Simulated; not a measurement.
# TeAs: biaxial against axial strain, part 2 of 2

This session takes TeAs and sets out to strain the cell in the xy plane and along z independently.

DFT PBEsol, scalar-relativistic, plane waves, PAW. Earlier steps stand in the parts before.

## 14. Point p = -0.040, q = -0.080

The input, input.yaml:

```yaml
crystal:
  lattice:
    - [0.0, 2.84896032, 2.73025364]
    - [2.84896032, 0.0, 2.73025364]
    - [2.84896032, 2.84896032, 0.0]
  atoms:
    - { symbol: Te, position: [0.5, 0.5, 0.5] }
    - { symbol: As, position: [0.0, 0.0, 0.0] }
basis:
  ecutwfc: 420
kpoints:
  mp_grid: { grid: [14, 14, 14] }
hamiltonian:
  xc: pbesol
scf:
  occupations: { method: gaussian, width: 0.15 }
output:
  forces: true
  stress: true
  eigenvalues: true
```

Launch:

```bash
$ dft run input.yaml --threads 1 --pin off --max-ram 2560MiB --backend cpu --events-out ev --progress --plain --runs-dir out
```

The log of the run, shortened:

```text
[...]
SCF converged after 7 iterations
Free energy (F): -11714.192304 eV
[...]
E sigma→0 (E₀):  -11714.188164 eV
Entropy (-TS):   -0.008279 eV (-4.140 meV/atom)
Fermi energy:    13.180637 eV
[...]
--- Forces (eV/Å), atoms counted from 1 ---
  atom   1  Te    -0.00000000    -0.00000000     0.00000000
  atom   2  As     0.00000000     0.00000000     0.00000000
[...]
--- Stress (GPa, compression-positive) ---
        8.501275       0.000000      -0.000000
        0.000000       8.501275      -0.000000
       -0.000000      -0.000000      17.355903
  P = ⅓ Tr σ = 11.4528 GPa (114.528 kbar)
--- Band table (eV; the first three rows and the last of 244) ---
  k-point 0: bands = ["-24.5549", "-24.5408", "-24.5408", "-24.5283", "-24.5246", "-22.9828", "-22.9793", "-22.9793", "-22.9656", "-22.9652", "-2.5315", "7.0374", "9.6308", "10.4149", "10.4149", "15.4092", "15.4092", "16.8389", "17.5980", "17.5980"]
[...]
```

Run time: 7.3 s. Hardware: 1 thread of Intel Xeon Platinum 8488C (Sapphire Rapids), shared host; peak memory 0.52 GiB.

## 15. Point p = -0.040, q = 0.000

Changes to input.yaml since step 14:

```diff
@@ -2,4 +2,4 @@
   lattice:
-    - [0.0, 2.84896032, 2.73025364]
-    - [2.84896032, 0.0, 2.73025364]
+    - [0.0, 2.84896032, 2.967667]
+    - [2.84896032, 0.0, 2.967667]
     - [2.84896032, 2.84896032, 0.0]
```

Launch:

```bash
$ dft run input.yaml --threads 1 --pin off --max-ram 2560MiB --backend cpu --events-out ev --progress --plain --runs-dir out
```

The log of the run, shortened:

```text
[...]
SCF converged after 6 iterations
Free energy (F): -11714.361432 eV
[...]
E sigma→0 (E₀):  -11714.356614 eV
Entropy (-TS):   -0.009635 eV (-4.817 meV/atom)
Fermi energy:    11.628874 eV
[...]
--- Forces (eV/Å), atoms counted from 1 ---
  atom   1  Te     0.00000000    -0.00000000    -0.00000000
  atom   2  As     0.00000000     0.00000000     0.00000000
[...]
--- Stress (GPa, compression-positive) ---
        4.963725       0.000000      -0.000000
        0.000000       4.963725      -0.000000
       -0.000000      -0.000000      -0.820654
  P = ⅓ Tr σ = 3.0356 GPa (30.356 kbar)
--- Band table (eV; the first three rows and the last of 244) ---
  k-point 0: bands = ["-25.9077", "-25.9049", "-25.8906", "-25.8906", "-25.8867", "-24.4385", "-24.4377", "-24.4268", "-24.4268", "-24.4225", "-3.2706", "5.0316", "8.6408", "8.6408", "9.3379", "13.3710", "14.5635", "14.5635", "16.1582", "16.5747"]
[...]
```

Wall time 7.9 s (1 thread of Intel Xeon Platinum 8488C (Sapphire Rapids), shared host); peak memory 0.54 GiB.

## 16. p = -0.040, q = 0.080

Changes to input.yaml since step 15:

```diff
@@ -2,4 +2,4 @@
   lattice:
-    - [0.0, 2.84896032, 2.967667]
-    - [2.84896032, 0.0, 2.967667]
+    - [0.0, 2.84896032, 3.20508036]
+    - [2.84896032, 0.0, 3.20508036]
     - [2.84896032, 2.84896032, 0.0]
```

Launch:

```bash
$ dft run input.yaml --threads 1 --pin off --max-ram 2560MiB --backend cpu --events-out ev --progress --plain --runs-dir out
```

The log of the run, shortened:

```text
[...]
SCF converged after 6 iterations
Free energy (F): -11714.242271 eV
[...]
E sigma→0 (E₀):  -11714.235810 eV
Entropy (-TS):   -0.012923 eV (-6.462 meV/atom)
Fermi energy:    10.261041 eV
[...]
--- Forces (eV/Å), atoms counted from 1 ---
  atom   1  Te     0.00000000    -0.00000000    -0.00000000
  atom   2  As     0.00000000    -0.00000000     0.00000000
[...]
--- Stress (GPa, compression-positive) ---
        2.129786       0.000000      -0.000000
        0.000000       2.129786      -0.000000
       -0.000000      -0.000000      -7.833065
  P = ⅓ Tr σ = -1.1912 GPa (-11.912 kbar)
--- Band table (eV; the first three rows and the last of 244) ---
  k-point 0: bands = ["-27.1129", "-27.1101", "-27.0725", "-27.0725", "-27.0613", "-25.7465", "-25.7453", "-25.7172", "-25.7172", "-25.7079", "-4.0334", "3.4158", "7.1672", "7.1672", "9.0036", "10.7085", "13.7125", "13.7125", "14.5904", "15.7268"]
[...]
```

It took 8.6 s on 1 thread of Intel Xeon Platinum 8488C (Sapphire Rapids), shared host; peak memory 0.55 GiB.

## 17. At p = 0.000, q = -0.040

Changes to input.yaml since step 16:

```diff
@@ -2,5 +2,5 @@
   lattice:
-    - [0.0, 2.84896032, 3.20508036]
-    - [2.84896032, 0.0, 3.20508036]
-    - [2.84896032, 2.84896032, 0.0]
+    - [0.0, 2.967667, 2.84896032]
+    - [2.967667, 0.0, 2.84896032]
+    - [2.967667, 2.967667, 0.0]
   atoms:
```

Launch:

```bash
$ dft run input.yaml --threads 1 --pin off --max-ram 2560MiB --backend cpu --events-out ev --progress --plain --runs-dir out
```

The log of the run, shortened:

```text
[...]
SCF converged after 7 iterations
Free energy (F): -11714.378556 eV
[...]
E sigma→0 (E₀):  -11714.374001 eV
Entropy (-TS):   -0.009109 eV (-4.554 meV/atom)
Fermi energy:    10.913093 eV
[...]
--- Forces (eV/Å), atoms counted from 1 ---
  atom   1  Te     0.00000000    -0.00000000     0.00000000
  atom   2  As     0.00000000     0.00000000     0.00000000
[...]
--- Stress (GPa, compression-positive) ---
       -1.880816       0.000000       0.000000
        0.000000      -1.880816       0.000000
        0.000000       0.000000       3.303335
  P = ⅓ Tr σ = -0.1528 GPa (-1.528 kbar)
--- Band table (eV; the first three rows and the last of 244) ---
  k-point 0: bands = ["-26.5378", "-26.5316", "-26.5316", "-26.5185", "-26.5175", "-25.1194", "-25.1161", "-25.1161", "-25.1046", "-25.1040", "-3.6185", "4.1135", "7.8220", "8.5132", "8.5132", "12.9678", "12.9678", "14.1644", "15.6989", "15.6989"]
[...]
```

Wall time 8.2 s (1 thread of Intel Xeon Platinum 8488C (Sapphire Rapids), shared host); peak memory 0.54 GiB.

## 18. p = 0.000, q = 0.040

Changes to input.yaml since step 17:

```diff
@@ -2,4 +2,4 @@
   lattice:
-    - [0.0, 2.967667, 2.84896032]
-    - [2.967667, 0.0, 2.84896032]
+    - [0.0, 2.967667, 3.08637368]
+    - [2.967667, 0.0, 3.08637368]
     - [2.967667, 2.967667, 0.0]
```

Launch:

```bash
$ dft run input.yaml --threads 1 --pin off --max-ram 2560MiB --backend cpu --events-out ev --progress --plain --runs-dir out
```

The log of the run, shortened:

```text
Warning: RAYON_NUM_THREADS=1 ignored (pool sized by the plan → 1); use --threads N
[...]
[... 4 set-up lines as earlier in the session ...]
[...]
Crystal: 2 atoms, lattice volume = 54.364 Å³
[...]
--- Stress (GPa, compression-positive) ---
       -3.789333       0.000000      -0.000000
        0.000000      -3.789333      -0.000000
       -0.000000      -0.000000      -6.914278
  P = ⅓ Tr σ = -4.8310 GPa (-48.310 kbar)
--- Band table (eV; the first three rows and the last of 244) ---
  k-point 0: bands = ["-27.7037", "-27.7023", "-27.6918", "-27.6918", "-27.6855", "-26.3932", "-26.3923", "-26.3834", "-26.3834", "-26.3793", "-4.2725", "2.4264", "6.9868", "6.9868", "7.5972", "11.2118", "12.2092", "12.2092", "14.4609", "14.8332"]
[...]
```

Wall time 9.9 s (1 thread of Intel Xeon Platinum 8488C (Sapphire Rapids), shared host); peak memory 0.53 GiB.

## 19. Point p = 0.040, q = -0.080

Changes to input.yaml since step 18:

```diff
@@ -2,5 +2,5 @@
   lattice:
-    - [0.0, 2.967667, 3.08637368]
-    - [2.967667, 0.0, 3.08637368]
-    - [2.967667, 2.967667, 0.0]
+    - [0.0, 3.08637368, 2.73025364]
+    - [3.08637368, 0.0, 2.73025364]
+    - [3.08637368, 3.08637368, 0.0]
   atoms:
```

Launch:

```bash
$ dft run input.yaml --threads 1 --pin off --max-ram 2560MiB --backend cpu --events-out ev --progress --plain --runs-dir out
```

The log of the run, shortened:

```text
Warning: RAYON_NUM_THREADS=1 ignored (pool sized by the plan → 1); use --threads N
[...]
[... 4 set-up lines as earlier in the session ...]
[...]
Crystal: 2 atoms, lattice volume = 52.015 Å³
[...]
--- Stress (GPa, compression-positive) ---
       -6.083104       0.000000       0.000000
        0.000000      -6.083104       0.000000
        0.000000       0.000000       9.935403
  P = ⅓ Tr σ = -0.7436 GPa (-7.436 kbar)
--- Band table (eV; the first three rows and the last of 244) ---
  k-point 0: bands = ["-27.1151", "-27.0936", "-27.0936", "-27.0593", "-27.0566", "-25.7553", "-25.7437", "-25.7437", "-25.7086", "-25.7077", "-4.0430", "3.4369", "6.4205", "8.4813", "8.4813", "11.5129", "11.5129", "15.0034", "15.0034", "15.1443"]
[...]
```

Run time: 9.5 s. Hardware: 1 thread of Intel Xeon Platinum 8488C (Sapphire Rapids), shared host; peak memory 0.54 GiB.

## 20. At p = 0.040, q = 0.000

Changes to input.yaml since step 19:

```diff
@@ -2,4 +2,4 @@
   lattice:
-    - [0.0, 3.08637368, 2.73025364]
-    - [3.08637368, 0.0, 2.73025364]
+    - [0.0, 3.08637368, 2.967667]
+    - [3.08637368, 0.0, 2.967667]
     - [3.08637368, 3.08637368, 0.0]
```

Launch:

```bash
$ dft run input.yaml --threads 1 --pin off --max-ram 2560MiB --backend cpu --events-out ev --progress --plain --runs-dir out
```

The log of the run, shortened:

```text
[...]
SCF converged after 6 iterations
Free energy (F): -11714.232059 eV
[...]
E sigma→0 (E₀):  -11714.225979 eV
Entropy (-TS):   -0.012160 eV (-6.080 meV/atom)
Fermi energy:    8.986746 eV
[...]
--- Forces (eV/Å), atoms counted from 1 ---
  atom   1  Te     0.00000000     0.00000000     0.00000000
  atom   2  As    -0.00000000     0.00000000     0.00000000
[...]
--- Stress (GPa, compression-positive) ---
       -7.534104       0.000000       0.000000
        0.000000      -7.534104       0.000000
        0.000000       0.000000      -4.572950
  P = ⅓ Tr σ = -6.5471 GPa (-65.471 kbar)
--- Band table (eV; the first three rows and the last of 244) ---
  k-point 0: bands = ["-28.2447", "-28.2429", "-28.2429", "-28.2322", "-28.2289", "-26.9893", "-26.9872", "-26.9872", "-26.9783", "-26.9771", "-4.5823", "1.6519", "6.2818", "6.8868", "6.8868", "10.8493", "10.8493", "11.8501", "14.0709", "14.0709"]
[...]
```

Wall time 10 s (1 thread of Intel Xeon Platinum 8488C (Sapphire Rapids), shared host); peak memory 0.56 GiB.

## 21. At p = 0.040, q = 0.080

Changes to input.yaml since step 20:

```diff
@@ -2,4 +2,4 @@
   lattice:
-    - [0.0, 3.08637368, 2.967667]
-    - [3.08637368, 0.0, 2.967667]
+    - [0.0, 3.08637368, 3.20508036]
+    - [3.08637368, 0.0, 3.20508036]
     - [3.08637368, 3.08637368, 0.0]
```

Launch:

```bash
$ dft run input.yaml --threads 1 --pin off --max-ram 2560MiB --backend cpu --events-out ev --progress --plain --runs-dir out
```

The log of the run, shortened:

```text
[...]
SCF converged after 6 iterations
Free energy (F): -11714.012590 eV
[...]
E sigma→0 (E₀):  -11714.005642 eV
Entropy (-TS):   -0.013896 eV (-6.948 meV/atom)
Fermi energy:    7.857236 eV
[...]
--- Forces (eV/Å), atoms counted from 1 ---
  atom   1  Te     0.00000000     0.00000000    -0.00000000
  atom   2  As    -0.00000000     0.00000000    -0.00000000
[...]
--- Stress (GPa, compression-positive) ---
       -8.435106       0.000000       0.000000
        0.000000      -8.435106       0.000000
        0.000000       0.000000      -9.991402
  P = ⅓ Tr σ = -8.9539 GPa (-89.539 kbar)
--- Band table (eV; the first three rows and the last of 244) ---
  k-point 0: bands = ["-29.2523", "-29.2488", "-29.2422", "-29.2422", "-29.2349", "-28.1055", "-28.1042", "-28.0980", "-28.0980", "-28.0942", "-5.1667", "0.2255", "5.5714", "5.5714", "6.1025", "9.3318", "10.1665", "10.1665", "13.0010", "13.3324"]
[...]
```

Wall time 11 s (1 thread of Intel Xeon Platinum 8488C (Sapphire Rapids), shared host); peak memory 0.57 GiB.

## 22. Point p = 0.080, q = -0.040

Changes to input.yaml since step 21:

```diff
@@ -2,5 +2,5 @@
   lattice:
-    - [0.0, 3.08637368, 3.20508036]
-    - [3.08637368, 0.0, 3.20508036]
-    - [3.08637368, 3.08637368, 0.0]
+    - [0.0, 3.20508036, 2.84896032]
+    - [3.20508036, 0.0, 2.84896032]
+    - [3.20508036, 3.20508036, 0.0]
   atoms:
```

Launch:

```bash
$ dft run input.yaml --threads 1 --pin off --max-ram 2560MiB --backend cpu --events-out ev --progress --plain --runs-dir out
```

The log of the run, shortened:

```text
[...]
SCF converged after 6 iterations
Free energy (F): -11714.032574 eV
[...]
E sigma→0 (E₀):  -11714.025581 eV
Entropy (-TS):   -0.013985 eV (-6.992 meV/atom)
Fermi energy:    8.439970 eV
[...]
--- Forces (eV/Å), atoms counted from 1 ---
  atom   1  Te     0.00000000    -0.00000000     0.00000000
  atom   2  As     0.00000000     0.00000000    -0.00000000
[...]
--- Stress (GPa, compression-positive) ---
       -9.675379       0.000000       0.000000
        0.000000      -9.675379       0.000000
        0.000000      -0.000000      -0.400079
  P = ⅓ Tr σ = -6.5836 GPa (-65.836 kbar)
--- Band table (eV; the first three rows and the last of 244) ---
  k-point 0: bands = ["-28.7356", "-28.7231", "-28.7231", "-28.6947", "-28.6905", "-27.5352", "-27.5269", "-27.5269", "-27.5015", "-27.5001", "-4.9593", "1.0771", "5.0585", "6.8626", "6.8626", "9.6100", "9.6100", "12.6463", "13.4588", "13.4588"]
[...]
```

Wall time 8 s (1 thread of Intel Xeon Platinum 8488C (Sapphire Rapids), shared host); peak memory 0.57 GiB.

## 23. At p = 0.080, q = 0.040

Changes to input.yaml since step 22:

```diff
@@ -2,4 +2,4 @@
   lattice:
-    - [0.0, 3.20508036, 2.84896032]
-    - [3.20508036, 0.0, 2.84896032]
+    - [0.0, 3.20508036, 3.08637368]
+    - [3.20508036, 0.0, 3.08637368]
     - [3.20508036, 3.20508036, 0.0]
```

Launch:

```bash
$ dft run input.yaml --threads 1 --pin off --max-ram 2560MiB --backend cpu --events-out ev --progress --plain --runs-dir out
```

The log of the run, shortened:

```text
[...]
SCF converged after 6 iterations
Free energy (F): -11713.873536 eV
[...]
E sigma→0 (E₀):  -11713.865867 eV
Entropy (-TS):   -0.015337 eV (-7.669 meV/atom)
Fermi energy:    7.335200 eV
[...]
--- Forces (eV/Å), atoms counted from 1 ---
  atom   1  Te     0.00000000    -0.00000000    -0.00000000
  atom   2  As     0.00000000    -0.00000000    -0.00000000
[...]
--- Stress (GPa, compression-positive) ---
      -10.296140       0.000000      -0.000000
        0.000000     -10.296140      -0.000000
       -0.000000      -0.000000      -8.705717
  P = ⅓ Tr σ = -9.7660 GPa (-97.660 kbar)
--- Band table (eV; the first three rows and the last of 244) ---
  k-point 0: bands = ["-29.7166", "-29.7166", "-29.7160", "-29.7075", "-29.7030", "-28.6268", "-28.6260", "-28.6260", "-28.6196", "-28.6181", "-5.4447", "-0.4309", "4.9629", "5.4900", "5.4900", "9.0054", "9.0054", "9.8426", "12.6668", "12.6668"]
[...]
```

It took 9.4 s on 1 thread of Intel Xeon Platinum 8488C (Sapphire Rapids), shared host; peak memory 0.57 GiB.

## 24. At p = -0.040, q = -0.040

Changes to input.yaml since step 23:

```diff
@@ -2,5 +2,5 @@
   lattice:
-    - [0.0, 3.20508036, 3.08637368]
-    - [3.20508036, 0.0, 3.08637368]
-    - [3.20508036, 3.20508036, 0.0]
+    - [0.0, 2.84896032, 2.84896032]
+    - [2.84896032, 0.0, 2.84896032]
+    - [2.84896032, 2.84896032, 0.0]
   atoms:
```

Launch:

```bash
$ dft run input.yaml --threads 1 --pin off --max-ram 2560MiB --backend cpu --events-out ev --progress --plain --runs-dir out
```

The log of the run, shortened:

```text
[...]
SCF converged after 7 iterations
Free energy (F): -11714.330611 eV
[...]
E sigma→0 (E₀):  -11714.326656 eV
Entropy (-TS):   -0.007910 eV (-3.955 meV/atom)
Fermi energy:    12.381873 eV
[...]
--- Forces (eV/Å), atoms counted from 1 ---
  atom   1  Te     0.00000000    -0.00000000     0.00000000
  atom   2  As     0.00000000    -0.00000000     0.00000000
[...]
--- Stress (GPa, compression-positive) ---
        6.467439       0.000000      -0.000000
       -0.000000       6.467439       0.000000
       -0.000000       0.000000       6.467439
  P = ⅓ Tr σ = 6.4674 GPa (64.674 kbar)
--- Band table (eV; the first three rows and the last of 104) ---
  k-point 0: bands = ["-25.2419", "-25.2419", "-25.2389", "-25.2389", "-25.2389", "-23.7245", "-23.7245", "-23.7245", "-23.7239", "-23.7239", "-2.8971", "5.9774", "9.4853", "9.4853", "9.4853", "14.9883", "14.9883", "14.9883", "17.0555", "17.0555"]
[...]
```

It took 5.1 s on 1 thread of Intel Xeon Platinum 8488C (Sapphire Rapids), shared host; peak memory 0.44 GiB.

## 25. At p = -0.040, q = 0.040

Changes to input.yaml since step 24:

```diff
@@ -2,4 +2,4 @@
   lattice:
-    - [0.0, 2.84896032, 2.84896032]
-    - [2.84896032, 0.0, 2.84896032]
+    - [0.0, 2.84896032, 3.08637368]
+    - [2.84896032, 0.0, 3.08637368]
     - [2.84896032, 2.84896032, 0.0]
```

Launch:

```bash
$ dft run input.yaml --threads 1 --pin off --max-ram 2560MiB --backend cpu --events-out ev --progress --plain --runs-dir out
```

The log of the run, shortened:

```text
Warning: RAYON_NUM_THREADS=1 ignored (pool sized by the plan → 1); use --threads N
[...]
[... 4 set-up lines as earlier in the session ...]
[...]
Crystal: 2 atoms, lattice volume = 50.102 Å³
[...]
--- Stress (GPa, compression-positive) ---
        3.458838       0.000000      -0.000000
        0.000000       3.458838      -0.000000
       -0.000000      -0.000000      -5.236629
  P = ⅓ Tr σ = 0.5603 GPa (5.603 kbar)
--- Band table (eV; the first three rows and the last of 244) ---
  k-point 0: bands = ["-26.5301", "-26.5275", "-26.5009", "-26.5009", "-26.4927", "-25.1123", "-25.1113", "-25.0910", "-25.0910", "-25.0840", "-3.6503", "4.1823", "7.8711", "7.8711", "9.1796", "11.9525", "14.1372", "14.1372", "15.3396", "16.1438"]
[...]
```

It took 9.1 s on 1 thread of Intel Xeon Platinum 8488C (Sapphire Rapids), shared host; peak memory 0.54 GiB.

## 26. At p = 0.040, q = -0.040

Changes to input.yaml since step 25:

```diff
@@ -2,5 +2,5 @@
   lattice:
-    - [0.0, 2.84896032, 3.08637368]
-    - [2.84896032, 0.0, 3.08637368]
-    - [2.84896032, 2.84896032, 0.0]
+    - [0.0, 3.08637368, 2.84896032]
+    - [3.08637368, 0.0, 2.84896032]
+    - [3.08637368, 3.08637368, 0.0]
   atoms:
```

Launch:

```bash
$ dft run input.yaml --threads 1 --pin off --max-ram 2560MiB --backend cpu --events-out ev --progress --plain --runs-dir out
```

The log of the run, shortened:

```text
[...]
SCF converged after 7 iterations
Free energy (F): -11714.258028 eV
[...]
E sigma→0 (E₀):  -11714.252651 eV
Entropy (-TS):   -0.010753 eV (-5.377 meV/atom)
Fermi energy:    9.619299 eV
[...]
--- Forces (eV/Å), atoms counted from 1 ---
  atom   1  Te     0.00000000     0.00000000     0.00000000
  atom   2  As     0.00000000     0.00000000     0.00000000
[...]
--- Stress (GPa, compression-positive) ---
       -7.006731       0.000000       0.000000
        0.000000      -7.006731       0.000000
        0.000000       0.000000       1.356644
  P = ⅓ Tr σ = -4.2189 GPa (-42.189 kbar)
--- Band table (eV; the first three rows and the last of 244) ---
  k-point 0: bands = ["-27.6970", "-27.6877", "-27.6877", "-27.6663", "-27.6631", "-26.3859", "-26.3800", "-26.3800", "-26.3609", "-26.3599", "-4.3051", "2.4928", "6.3562", "7.6441", "7.6441", "11.1853", "11.1853", "13.3849", "14.5086", "14.5086"]
[...]
```

It took 8.5 s on 1 thread of Intel Xeon Platinum 8488C (Sapphire Rapids), shared host; peak memory 0.56 GiB.

## 27. p = 0.040, q = 0.040

Changes to input.yaml since step 26:

```diff
@@ -2,4 +2,4 @@
   lattice:
-    - [0.0, 3.08637368, 2.84896032]
-    - [3.08637368, 0.0, 2.84896032]
+    - [0.0, 3.08637368, 3.08637368]
+    - [3.08637368, 0.0, 3.08637368]
     - [3.08637368, 3.08637368, 0.0]
```

Launch:

```bash
$ dft run input.yaml --threads 1 --pin off --max-ram 2560MiB --backend cpu --events-out ev --progress --plain --runs-dir out
```

The log of the run, shortened:

```text
[...]
SCF converged after 6 iterations
Free energy (F): -11714.140606 eV
[...]
E sigma→0 (E₀):  -11714.133659 eV
Entropy (-TS):   -0.013896 eV (-6.948 meV/atom)
Fermi energy:    8.412803 eV
[...]
--- Forces (eV/Å), atoms counted from 1 ---
  atom   1  Te     0.00000000    -0.00000000     0.00000000
  atom   2  As    -0.00000000     0.00000000     0.00000000
[...]
--- Stress (GPa, compression-positive) ---
       -8.020594      -0.000000       0.000000
       -0.000000      -8.020594       0.000000
       -0.000000      -0.000000      -8.020594
  P = ⅓ Tr σ = -8.0206 GPa (-80.206 kbar)
--- Band table (eV; the first three rows and the last of 104) ---
  k-point 0: bands = ["-28.7587", "-28.7587", "-28.7587", "-28.7553", "-28.7553", "-27.5592", "-27.5592", "-27.5592", "-27.5580", "-27.5580", "-4.8702", "0.9009", "6.1989", "6.1989", "6.1989", "10.5089", "10.5089", "10.5089", "13.6817", "13.6817"]
[...]
```

It took 3.8 s on 1 thread of Intel Xeon Platinum 8488C (Sapphire Rapids), shared host; peak memory 0.46 GiB.

## 28. Results of the scan

Energy above the undisturbed cell in meV/atom; points alike by symmetry are filled in, and a dash was not computed:

```
 p \ q  -0.080  -0.040  0.000  0.040  0.080
-0.080   263.5   173.5  138.5  137.9  157.2
-0.040    92.3    23.1    7.7   27.0   67.3
 0.000    52.2    -0.9    0.0   32.9   87.0
 0.040    97.5    59.4   72.4  118.1  182.1
 0.080   196.3   172.1  196.3  251.7  325.4
```

Pressure in GPa:

```
 p \ q  -0.080  -0.040  0.000  0.040  0.080
-0.080    23.0    16.9   12.5    9.1    6.7
-0.040    11.5     6.5    3.0    0.6   -1.2
 0.000     4.0    -0.2   -3.0   -4.8   -6.1
 0.040    -0.7    -4.2   -6.5   -8.0   -9.0
 0.080    -3.6    -6.6   -8.6   -9.8  -10.5
```

## 29. Results

The summary covers parts 1 to 2.

| quantity | value |
| --- | --- |
| highest point | 325.4 meV/atom at (p, q) = (0.080, 0.080) |
| lowest point away from the origin | -0.9 meV/atom at (0.000, -0.040) |

Of the points run, the lowest is (0.000, -0.040), 0.9 meV/atom below the undisturbed cell, which was taken as given and not relaxed at this level. At |p| = |q| = 0.080, points where p and q have the same sign cost 294.5 meV/atom on average, those of opposite sign 176.7: stretching in the plane is cheaper with a contraction along z. Spin-orbit coupling is left out for Te.
